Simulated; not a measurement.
# MgTe: the cost of one run

Program: an electronic-structure code. Level of theory: DFT PBE, scalar-relativistic, plane waves, PAW. These are calculated values, not measurements.

2 further runs of the same task are left out: 1 that didn't finish, 1 set aside as unsound or not needed.

### Step 1. The system as given

It takes space group Fm-3m (No. 225, cubic). The conventional cell has a = 5.975 Å, b = 5.975 Å, c = 5.975 Å, α = 90.00°, β = 90.00°, γ = 90.00°. Around Mg (site symmetry m-3m) lie 6 Te at 2.99 Å. Te (site symmetry m-3m) is surrounded by 6 Mg at 2.99 Å.

Structure file:

```
Mg Te
1.0
     0.00000    2.98762    2.98762
     2.98762    0.00000    2.98762
     2.98762    2.98762    0.00000
Mg Te
1 1
Direct
  0.00000 0.00000 0.00000
  0.50000 0.50000 0.50000
```

At a tolerance of 0.02 Å it has space group Fm-3m (No. 225); it has 26.67 Å³/atom, an uncorrected energy of -0.82 eV/atom over the elements.

### Step 2. Electronic structure at the relaxed geometry

Input file input.yaml:

```yaml
crystal:
  lattice:
    - [0.0, 2.9876205818, 2.9876205818]
    - [2.9876205818, 0.0, 2.9876205818]
    - [2.9876205818, 2.9876205818, 0.0]
  atoms:
    - { symbol: Mg, position: [0.0, 0.0, 0.0] }
    - { symbol: Te, position: [0.5, 0.5, 0.5] }
basis:
  ecutwfc: 420
kpoints:
  mp_grid: { grid: [10, 10, 10] }
  band_path:
    path:
      - [[0.0, 0.0, 0.0], [0.5, 0.0, 0.5], [0.625, 0.25, 0.625]]
      - [[0.375, 0.375, 0.75], [0.0, 0.0, 0.0], [0.5, 0.5, 0.5], [0.5, 0.25, 0.75], [0.5, 0.0, 0.5]]
    npoints: 14
hamiltonian:
  xc: pbe
scf:
  occupations: { method: gaussian, width: 0.02 }
  n_extra_bands: 6
output:
  forces: true
  stress: true
  eigenvalues: true
  populations: true
  dos: { projected: true, de: 0.02, nscf_kmesh: { grid: [15, 15, 15] } }
  bader: true
  write_density: true
  write_potential: true
  elf: true
  volumetric_format: npy
```

Started as:

```console
dft run input.yaml --threads 1 --pin off --max-ram 2560MiB --backend cpu --events-out ev --progress --plain --runs-dir out
```

Q: Estimate wall time and peak memory on 1 thread of Intel Xeon 6975P-C (Granite Rapids), shared host.

About 15 s, with a peak of 0.38 GiB.
